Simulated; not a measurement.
# C₃H₉FS₃Zr: single points with varied inputs, part 2 of 2

Gaussian basis; the settings change from run to run.

### Step 6. r2SCAN/def2-mTZVP

This run has D3(BJ) with three-body dispersion.

The input, in.yaml:

```yaml
crystal:
  periodic: [false, false, false]
  atoms:
    - {symbol: C, position_ang: [0.700890, 2.273269, -2.163113]}
    - {symbol: S, position_ang: [-0.631322, 2.123923, -0.924900]}
    - {symbol: Zr, position_ang: [-0.299541, -0.231849, -0.503022]}
    - {symbol: F, position_ang: [0.211010, -1.172655, -2.079982]}
    - {symbol: S, position_ang: [-2.188745, -1.309942, 0.537112]}
    - {symbol: C, position_ang: [-2.206776, 0.138693, 1.643613]}
    - {symbol: S, position_ang: [1.551362, -0.336814, 1.050584]}
    - {symbol: C, position_ang: [1.622821, -2.162373, 1.014294]}
    - {symbol: H, position_ang: [1.240860, 1.336697, -2.325234]}
    - {symbol: H, position_ang: [0.266933, 2.590093, -3.110260]}
    - {symbol: H, position_ang: [1.411159, 3.020707, -1.813170]}
    - {symbol: H, position_ang: [-3.155428, 0.662180, 1.538610]}
    - {symbol: H, position_ang: [-2.060961, -0.190315, 2.670963]}
    - {symbol: H, position_ang: [-1.412042, 0.877694, 1.436885]}
    - {symbol: H, position_ang: [1.213570, -2.560386, 1.941402]}
    - {symbol: H, position_ang: [1.070552, -2.599394, 0.176829]}
    - {symbol: H, position_ang: [2.665658, -2.459526, 0.909379]}
basis:
  gaussian: {orbitals: def2-mTZVP}
hamiltonian: {xc: {name: r2SCAN}, dispersion: d3bjatm}
output: {forces: true}
```

Run with:

```sh
> dft run in.yaml --threads 5 --pin off --events-out ev --progress --plain --max-ram 66560MiB --backend cpu
```

Standard output:

```text
Functional definition: r2SCAN
  name "r2SCAN"
  cite "Furness, Kaplan, Ning, Perdew & Sun, J. Phys. Chem. Lett. 11, 8208 (2020) doi:10.1021/acs.jpclett.0c02405"
  cite "Furness, Kaplan, Ning, Perdew & Sun, J. Phys. Chem. Lett. 11, 9248 (2020) doi:10.1021/acs.jpclett.0c03077"
  parent r2scan
  parameter k0 = 0.174
  parameter k1 = 0.065
  parameter a1 = 4.9479
  exchange = r2scan_x(k0 = k0, k1 = k1, a1 = a1)
  correlation = r2scan_c
2090 factors; their error is unknown
mean field evaluation 1: about -39749.1528 eV, gradient 8.7e1 eV
mean field evaluation 2: about -39710.6002 eV, gradient 1.6e2 eV
mean field evaluation 4: about -39764.6177 eV, gradient 1.6e1 eV
mean field evaluation 8: about -39765.3110 eV, gradient 3.1e-1 eV
mean field evaluation 16: about -39765.1965 eV, gradient 4.3e-3 eV
mean field -39765.19649491 eV, -1461.3440173697 hartree, gradient 2.5e-5 eV, S^2 0.000000; 0 other end points of the search recorded, 0 dependent functions left out
the calculation of the forces begins
reference -39765.19651753 eV, -1461.3440182009 hartree; 48, 48 occupied and 154, 154 virtual orbitals, 2090 factors
Total energy: -39765.37449685 eV, -1461.3505588204 hartree
Atom 0 at     0.700890     2.273269    -2.163113 Å, force     0.237448     0.054451    -0.247986 eV/Å
Atom 1 at    -0.631322     2.123923    -0.924900 Å, force    -0.336726     0.185071     0.232893 eV/Å
Atom 2 at    -0.299541    -0.231849    -0.503022 Å, force    -0.102064     0.117985     0.119472 eV/Å
Atom 3 at     0.211010    -1.172655    -2.079982 Å, force     0.140507    -0.204951    -0.340296 eV/Å
Atom 4 at    -2.188745    -1.309942     0.537112 Å, force    -0.168981    -0.446280    -0.158154 eV/Å
Atom 5 at    -2.206776     0.138693     1.643613 Å, force    -0.040025     0.268562     0.243709 eV/Å
Atom 6 at     1.551362    -0.336814     1.050584 Å, force     0.158861     0.408114     0.140160 eV/Å
Atom 7 at     1.622821    -2.162373     1.014294 Å, force     0.050412    -0.342251     0.000639 eV/Å
Atom 8 at     1.240860     1.336697    -2.325234 Å, force     0.030078    -0.006783    -0.023095 eV/Å
Atom 9 at     0.266933     2.590093    -3.110260 Å, force     0.036031     0.007567    -0.021010 eV/Å
Atom 10 at     1.411159     3.020707    -1.813170 Å, force     0.020744     0.000752    -0.028500 eV/Å
Atom 11 at    -3.155428     0.662180     1.538610 Å, force     0.002264     0.025241     0.024915 eV/Å
Atom 12 at    -2.060961    -0.190315     2.670963 Å, force    -0.007798     0.030721     0.019987 eV/Å
Atom 13 at    -1.412042     0.877694     1.436885 Å, force    -0.017291     0.019585     0.041353 eV/Å
Atom 14 at     1.213570    -2.560386     1.941402 Å, force     0.000441    -0.036950    -0.000586 eV/Å
Atom 15 at     1.070552    -2.599394     0.176829 Å, force    -0.003531    -0.038507    -0.013045 eV/Å
Atom 16 at     2.665658    -2.459526     0.909379 Å, force    -0.000371    -0.042328     0.009545 eV/Å
Dipole moment:     0.091189     0.077398     0.086489 e Å
```

It took 6.5 s on 5 threads of AMD EPYC 7R13, shared host.

Largest force 0.503 eV/Å, dipole 0.71 D.

### Step 7. PBE/def2-SVP

Set apart from the defaults: D3(BJ) with three-body dispersion.

Edit in.yaml of step 6 so:

```diff
@@ -21,4 +21,4 @@
 basis:
-  gaussian: {orbitals: def2-mTZVP}
-hamiltonian: {xc: {name: r2SCAN}, dispersion: d3bjatm}
+  gaussian: {orbitals: def2-SVP}
+hamiltonian: {xc: {name: PBE}, dispersion: d3bjatm}
 output: {forces: true}
```

Launched as before.

Standard output, shortened:

```text
Functional definition: PBE
  name "PBE"
  cite "Perdew, Burke & Ernzerhof, Phys. Rev. Lett. 77, 3865 (1996) doi:10.1103/PhysRevLett.77.3865"
  parent pbe
[...]
2037 factors; their error is unknown
[...]
mean field -39731.91728338 eV, -1460.1210289032 hartree, gradient 2.1e-5 eV, S^2 0.000000; 0 other end points of the search recorded, 0 dependent functions left out
[...]
reference -39731.91737026 eV, -1460.1210320960 hartree; 48, 48 occupied and 138, 138 virtual orbitals, 2037 factors
Total energy: -39732.49073818 eV, -1460.1421029788 hartree
Atom 0 at     0.700890     2.273269    -2.163113 Å, force    -0.168963    -0.034111     0.144938 eV/Å
Atom 1 at    -0.631322     2.123923    -0.924900 Å, force    -0.321126     0.165030     0.278278 eV/Å
Atom 2 at    -0.299541    -0.231849    -0.503022 Å, force    -0.084991     0.114365     0.088718 eV/Å
[...]
Atom 7 at     1.622821    -2.162373     1.014294 Å, force    -0.009132     0.225641    -0.000589 eV/Å
Atom 8 at     1.240860     1.336697    -2.325234 Å, force     0.292983    -0.482925    -0.086828 eV/Å
Atom 9 at     0.266933     2.590093    -3.110260 Å, force    -0.211796     0.185716    -0.524948 eV/Å
Atom 10 at     1.411159     3.020707    -1.813170 Å, force     0.398720     0.406220     0.163072 eV/Å
Atom 11 at    -3.155428     0.662180     1.538610 Å, force    -0.510810     0.307458    -0.026885 eV/Å
Atom 12 at    -2.060961    -0.190315     2.670963 Å, force     0.067619    -0.150622     0.582722 eV/Å
Atom 13 at    -1.412042     0.877694     1.436885 Å, force     0.385550     0.358393    -0.116116 eV/Å
Atom 14 at     1.213570    -2.560386     1.941402 Å, force    -0.215518    -0.252061     0.500206 eV/Å
Atom 15 at     1.070552    -2.599394     0.176829 Å, force    -0.285994    -0.238908    -0.424336 eV/Å
Atom 16 at     2.665658    -2.459526     0.909379 Å, force     0.557706    -0.190765    -0.047270 eV/Å
Dipole moment:     0.090560     0.076281     0.072759 e Å
```

Wall time 2.7 s (5 threads of AMD EPYC 7R13, shared host).

Largest force 0.606 eV/Å, dipole 0.67 D.

### Step 8. r2SCAN/ANO-RCC-VTZP

Set apart from the defaults: atoms shaken by 0.15 Å, the search for lower states set to full.

The input, in.yaml:

```yaml
crystal:
  periodic: [false, false, false]
  atoms:
    - {symbol: C, position_ang: [0.818330, 2.118173, -2.248241]}
    - {symbol: S, position_ang: [-0.547539, 2.317837, -0.913468]}
    - {symbol: Zr, position_ang: [-0.187260, -0.394801, -0.378773]}
    - {symbol: F, position_ang: [0.152607, -1.218175, -2.054839]}
    - {symbol: S, position_ang: [-2.238980, -1.430888, 0.434642]}
    - {symbol: C, position_ang: [-2.254750, 0.311160, 1.586997]}
    - {symbol: S, position_ang: [1.600245, -0.492822, 0.964456]}
    - {symbol: C, position_ang: [1.585728, -2.154812, 0.841969]}
    - {symbol: H, position_ang: [1.588908, 1.266780, -2.379723]}
    - {symbol: H, position_ang: [-0.008030, 2.629886, -3.151144]}
    - {symbol: H, position_ang: [1.362634, 3.102729, -1.640725]}
    - {symbol: H, position_ang: [-3.434982, 0.827433, 1.458916]}
    - {symbol: H, position_ang: [-1.801240, -0.506172, 2.678392]}
    - {symbol: H, position_ang: [-1.368957, 1.077001, 1.538868]}
    - {symbol: H, position_ang: [0.864782, -2.565560, 2.036488]}
    - {symbol: H, position_ang: [0.995904, -2.429876, 0.273293]}
    - {symbol: H, position_ang: [2.719144, -2.459732, 0.876586]}
basis:
  gaussian: {orbitals: ANO-RCC-VTZP}
hamiltonian: {xc: {name: r2SCAN}}
scf: {lower_state_search: full}
```

Run with:

```sh
> dft run in.yaml --threads 5 --pin off --events-out ev --progress --plain --max-ram 66560MiB --backend cuda --devices 0, --max-vram 37GiB
```

Standard output, shortened:

```text
Functional definition: r2SCAN
  name "r2SCAN"
  cite "Furness, Kaplan, Ning, Perdew & Sun, J. Phys. Chem. Lett. 11, 8208 (2020) doi:10.1021/acs.jpclett.0c02405"
  cite "Furness, Kaplan, Ning, Perdew & Sun, J. Phys. Chem. Lett. 11, 9248 (2020) doi:10.1021/acs.jpclett.0c03077"
  parent r2scan
[...]
2950 factors; their error is unknown
[...]
mean field -136486.03278034 eV, -5015.7691911219 hartree, gradient 1.7e-5 eV, S^2 0.000000; 3 other end points of the search recorded, 0 dependent functions left out
reference -136486.03281739 eV, -5015.7691924834 hartree; 62, 62 occupied and 354, 354 virtual orbitals, 2950 factors
Total energy: -136486.03281739 eV, -5015.7691924834 hartree
Relativity: scalar
```

Run time: 21 s. Hardware: 1 × H100 (card shared with other runs) with 5 threads of AMD EPYC 7R13, shared host; peak host memory 1.3 GiB.

### Step 9. B2PLYP/def2-SVP

This run has atoms shaken by 0.08 Å, a grid of angular degree 11, high accuracy.

The input, in.yaml:

```yaml
crystal:
  periodic: [false, false, false]
  atoms:
    - {symbol: C, position_ang: [0.716165, 2.367761, -2.069856]}
    - {symbol: S, position_ang: [-0.658460, 2.251643, -0.856659]}
    - {symbol: Zr, position_ang: [-0.446658, -0.182780, -0.363739]}
    - {symbol: F, position_ang: [0.349106, -1.062904, -1.964455]}
    - {symbol: S, position_ang: [-2.261148, -1.519778, 0.484383]}
    - {symbol: C, position_ang: [-2.241300, 0.173502, 1.694036]}
    - {symbol: S, position_ang: [1.487319, -0.528361, 0.960914]}
    - {symbol: C, position_ang: [1.686816, -2.118212, 1.162658]}
    - {symbol: H, position_ang: [1.442395, 1.271123, -2.147762]}
    - {symbol: H, position_ang: [0.268658, 2.447369, -3.068125]}
    - {symbol: H, position_ang: [1.565345, 3.154200, -1.956793]}
    - {symbol: H, position_ang: [-3.172958, 0.667853, 1.546071]}
    - {symbol: H, position_ang: [-1.985059, -0.087527, 2.442475]}
    - {symbol: H, position_ang: [-1.467785, 0.911964, 1.462373]}
    - {symbol: H, position_ang: [1.302615, -2.552393, 1.901582]}
    - {symbol: H, position_ang: [1.198773, -2.528992, 0.190682]}
    - {symbol: H, position_ang: [2.637124, -2.376411, 0.887178]}
basis:
  gaussian: {orbitals: def2-SVP, final_grid: {core_spheres: 5, valence_spheres: 4, degree: 11}}
hamiltonian: {xc: {name: B2PLYP}}
accuracy: high
```

Run with:

```sh
> dft run in.yaml --threads 5 --pin off --events-out ev --progress --plain --max-ram 66560MiB --backend cpu
```

Standard output, shortened:

```text
Functional definition: B2PLYP
  name "B2PLYP"
  cite "Grimme, J. Chem. Phys. 124, 034108 (2006) doi:10.1063/1.2148954"
  cite "Becke, Phys. Rev. A 38, 3098 (1988) doi:10.1103/PhysRevA.38.3098"
  cite "Lee, Yang & Parr, Phys. Rev. B 37, 785 (1988) doi:10.1103/PhysRevB.37.785"
[...]
4377 factors; integrals over basis functions are off by at most 2.6e-8 eV
[...]
mean field -39715.06546272 eV, -1459.5017359166 hartree, gradient 8.4e-8 eV, S^2 0.000000; 0 other end points of the search recorded, 0 dependent functions left out
19 core orbitals not correlated: weight in the atoms' cores, before any rotation towards them, 1.000 or more for the frozen orbitals, at most 0.000 for the correlated occupied ones
reference -39715.06550120 eV, -1459.5017373307 hartree; 29, 29 occupied and 138, 138 virtual orbitals, 4377 factors
second order -43.32750089 eV of doubles, -0.00000000 eV of singles
Total energy: -39726.76392644 eV, -1459.9316465288 hartree
```

Run time: 13 s. Hardware: 5 threads of AMD EPYC 7R13, shared host; peak memory 1.3 GiB.

### Step 10. The runs in one table

| level | charge | multiplicity | geometry | functions | energy (eV) | time |
| --- | --- | --- | --- | --- | --- | --- |
| B2PLYP/def2-SVPD | 0 | 1 | relaxed | 270 | -39733.483 | 23 s |
| BLYP/def2-SVPD | 0 | 1 | relaxed | 270 | -39749.853 | 11 s |
| B3LYP5/def2-mTZVP | 0 | 1 | scaled | 202 | -39760.649 | 6.5 s |
| PBE0/def2-mTZVPP | 0 | 1 | relaxed | 240 | -39751.943 | 13 s |
| r2SCAN/def2-mTZVP | 0 | 1 | relaxed | 202 | -39765.374 | 6.5 s |
| PBE/def2-SVP | 0 | 1 | relaxed | 186 | -39732.491 | 2.7 s |
| r2SCAN/ANO-RCC-VTZP | 0 | 1 | shaken | 416 | -136486.033 | 21 s |
| B2PLYP/def2-SVP | 0 | 1 | shaken | 186 | -39726.764 | 13 s |

### Step 11. Results

What follows sums up all 2 parts.

```
                                         quantity                   value
                                             runs                       8
                                         quickest     PBE/def2-SVP, 2.7 s
                                          slowest  B2PLYP/def2-SVPD, 23 s
spread of total energies, same state and geometry                 32.9 eV
                  dipole, same state and geometry          0.66 to 0.71 D
```

What this shows: Run time spans a factor of 8, from PBE/def2-SVP to B2PLYP/def2-SVPD. The jobs differ in tasks and options as well as level. At the PBE0-D4/def2-TZVP geometry and in the same state, the sound runs without point charges leave forces up to 1.03 eV/Å (BLYP/def2-SVPD), against 3.3 eV/Å where the atoms were moved. At that geometry and state the dipole changes by 7 % between the lowest and highest value.
